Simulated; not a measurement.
**ScAl: how the settings move a single-point run**

Question: which choices in the input matter for ScAl?

Method: reference: DFT, PBE, all-electron LAPW, scalar-relativistic.

2 further runs of the same task are left out: 2 that didn't finish.

## 1. The system as given

It takes space group Pm-3m (No. 221, cubic). The conventional cell has a = 3.370 Å, b = 3.370 Å, c = 3.370 Å, α = 90.00°, β = 90.00°, γ = 90.00°. Sc (site symmetry m-3m) is surrounded by 8 Al at 2.92 Å. Al (site symmetry m-3m) has 8 Sc at 2.92 Å as nearest neighbours.

As a file:

```xyz
2
Lattice="3.3703 0.0000 0.0000 0.0000 3.3703 0.0000 0.0000 0.0000 3.3703" Properties=species:S:1:pos:R:3 pbc="T T T"
Sc    1.6852    1.6852    1.6852
Al    0.0000    0.0000    0.0000
```

## 2. Baseline

input.yaml

```yaml
crystal:
  lattice:
    - [3.37034897, 0.0, 0.0]
    - [0.0, 3.37034897, 0.0]
    - [0.0, 0.0, 3.37034897]
  atoms:
    - { symbol: Sc, position: [0.5, 0.5, 0.5] }
    - { symbol: Al, position: [0.0, 0.0, 0.0] }
kpoints:
  mp_grid: { grid: [9, 9, 9] }
scf:
  occupations: { method: fermi_dirac, width: 0.05 }
hamiltonian:
  xc: pbe
  pseudopotentials: { kind: all_electron, lapw: { basis_error: 0.001 } }
output:
  forces: true
  stress: true
  eigenvalues: true
  populations: true
```

The run is started by

```bash
$ dft run input.yaml --threads 1 --pin off --max-ram 2048MiB --backend cpu --events-out ev --progress --plain --runs-dir out
```

The main lines of its log:

```text
[...]
Basis set: ecut = 174.4841605985242 eV, 203 PW (Γ), exchange–correlation at level 2
[...]
k-points: 35 of 729
[...]
SCF iter   1: F=—  HF=-27404.049708 eV  |F-HF|=—  |Δ(HF+E_count)|=         —  Δρ=1.43e-2  dr2=7.05e-2  ethr=3.17e-4  ⟨swp⟩=2.9  Hψ=3853  notcnv=0
preconditioner: auto → none  [metal: Δε(μ)=0.032 eV  Ē_g=5.175 eV  σ=0.050 eV  W_gap=0.16  n_scr=6 (ndim 8)  ℏωp=14.7 eV  f_vac=0.000  D(μ)=0.78/eV (n_scr^D=6)  sad-step TF]
SCF iter   2: F=—  HF=-27403.991638 eV  |F-HF|=—  |Δ(HF+E_count)|=   5.81e-2  Δρ=8.49e-3  dr2=2.71e-2  ethr=3.17e-4  ⟨swp⟩=2.3  Hψ=1655  notcnv=0
[...]
SCF iter   6: F=—  HF=-27403.981704 eV  |F-HF|=—  |Δ(HF+E_count)|=   4.95e-7  Δρ=7.13e-6  dr2=2.73e-8  ethr=1.32e-8  ⟨swp⟩=2.1  Hψ=1523  notcnv=0
SCF iter   7: F=-27403.981704 eV  HF=-27403.981704 eV  |F-HF|=2.22e-10  |Δ(HF+E_count)|=   5.03e-9  Δρ=4.77e-7  dr2=4.56e-11  ethr=1.24e-10  ⟨swp⟩=2.9  Hψ=1608  notcnv=0
[...]
SCF converged after 7 iterations
Free energy (F): -27403.981704 eV
[...]
E sigma→0 (E₀):  -27403.978544 eV
[...]
Fermi energy:    10.697696 eV
[...]
  P = ⅓ Tr σ = 0.5715 GPa (5.715 kbar)
[...]
```

It took 4.1 s on 1 thread of Arm Neoverse V1, shared host; peak memory 0.24 GiB.

## 3. Changed: mp_grid.grid [6, 6, 6], dispersion d3bjatm

Changes to input.yaml since step 2:

```diff
@@ -9,3 +9,3 @@
 kpoints:
-  mp_grid: { grid: [9, 9, 9] }
+  mp_grid: { grid: [6, 6, 6] }
 scf:
@@ -15,2 +15,3 @@
   pseudopotentials: { kind: all_electron, lapw: { basis_error: 0.001 } }
+  dispersion: d3bjatm
 output:
```

The run is started by

```bash
$ dft run input.yaml --threads 1 --pin off --max-ram 2048MiB --backend cpu --events-out ev --progress --plain --runs-dir out
```

Standard output (excerpt; [...] marks lines left out):

```text
Sc: projections on atomic orbitals take those of the free atom 1s2 2s2 2p6 3s2 3p6 3d1 4s2, of charge +0.00 (hamiltonian.pseudopotentials.projection_atoms)
Al: projections on atomic orbitals take those of the free atom 1s2 2s2 2p6 3s2 3p1, of charge +0.00 (hamiltonian.pseudopotentials.projection_atoms)
LAPW: plane waves up to 6.767 Å⁻¹, error target 1.0e-3 eV per atom; small_component_spin mean_spin; Al in spheres of 1.306 Å, 11 of its electrons in bands, Dirac shells []; Sc in spheres of 1.613 Å, 11 of its electrons in bands, Dirac shells []
[...]
Pseudopotentials: kind: all_electron
Pseudopotential: Sc, LAPW, valence charge 11, Koelling and Harmon's equation, gaussian nucleus
Pseudopotential: Al, LAPW, valence charge 11, Koelling and Harmon's equation, gaussian nucleus
Functional definition: PBE
[...]
Crystal: 2 atoms, lattice volume = 38.285 Å³
Basis set: ecut = 174.4841605985242 eV, 203 PW (Γ), exchange–correlation at level 2
Bands: 15, of which v1, the nominal top of the filled ones, is band 11 counted from 1 (10 counted from 0)
Symmetry: 48 space group operations
Space group: Pm-3m (ITA 221), of the structure as read, at distance tolerance 3.4e-5 Å
k-points: 20 of 216
[...]
SCF iter   1: F=—  HF=-27404.767368 eV  |F-HF|=—  |Δ(HF+E_count)|=         —  Δρ=1.43e-2  dr2=7.01e-2  ethr=3.14e-4  ⟨swp⟩=2.9  Hψ=2216  notcnv=0
[...]
SCF iter   6: F=-27404.699940 eV  HF=-27404.699940 eV  |F-HF|=1.17e-8  |Δ(HF+E_count)|=   1.98e-7  Δρ=3.10e-6  dr2=3.80e-9  ethr=1.63e-8  ⟨swp⟩=2.0  Hψ=868  notcnv=0
[...]
SCF converged after 6 iterations
Free energy (F): -27404.699940 eV
[...]
E sigma→0 (E₀):  -27404.695718 eV
Entropy (-TS):   -0.008445 eV (-4.222 meV/atom)
Fermi energy:    10.666009 eV
[...]
--- Forces (eV/Å), atoms counted from 1 ---
  atom   1  Sc     0.00000000    -0.00000000     0.00000000
  atom   2  Al    -0.00000000     0.00000000     0.00000000
[...]
--- Stress (GPa, compression-positive) ---
       -2.289712       0.000000       0.000000
        0.000000      -2.289712       0.000000
        0.000000       0.000000      -2.289712
  P = ⅓ Tr σ = -2.2897 GPa (-22.897 kbar)
--- Band table (eV; the first three rows and the last of 20) ---
  k-point 0: bands = ["-92.4338", "-53.8934", "-53.8934", "-53.8934", "-38.8175", "-17.3984", "-17.3984", "-17.3984", "2.1697", "9.9732", "9.9732", "13.3460", "13.3460", "13.3460", "14.3538"]
[...]
--- Löwdin populations: 2 sites ---
  site symbol       q [e]
     0     Sc     20.4090
     1     Al     13.5265
  spilling = 0.001898 (of n_electrons = 34.000000)
```

It took 2.8 s on 1 thread of Arm Neoverse V1, shared host; peak memory 0.23 GiB.

The energy moves by -359.1 meV/atom, nearly all of it the dispersion term itself (-361.9 meV/atom); that offset belongs to the model and is no gain or loss of stability; the pressure goes from 0.6 to -2.3 GPa.

## 4. Comparison

```
                                          run     ending                                     energy change  pressure (GPa)  gap (eV)  force (eV/Å)  cycles   time
                                    reference  converged                                                 0             0.6      0.00          0.00       7  4.1 s
1: mp_grid.grid [6, 6, 6], dispersion d3bjatm  converged  -359.1 meV/atom (offset of the dispersion model)            -2.3      0.00          0.00       6  2.8 s
```

Residual by cycle in the longest SCF loop of each run; runs are numbered as in the table. The quantity is the density residual dr2, in eV.

```
cycle  reference    run 1
    1     0.0705   0.0701
    2     0.0271   0.0195
    3    0.00781  0.00574
    4     1.7e-4   8.3e-5
    5     2.9e-6   3.6e-6
    6     2.7e-8   3.8e-9
    7    4.6e-11        -
```

**Reading.** The energy moves by -359.1 meV/atom, nearly all of it the dispersion term itself (-361.9 meV/atom); that offset belongs to the model and is no gain or loss of stability; the pressure goes from 0.6 to -2.3 GPa.
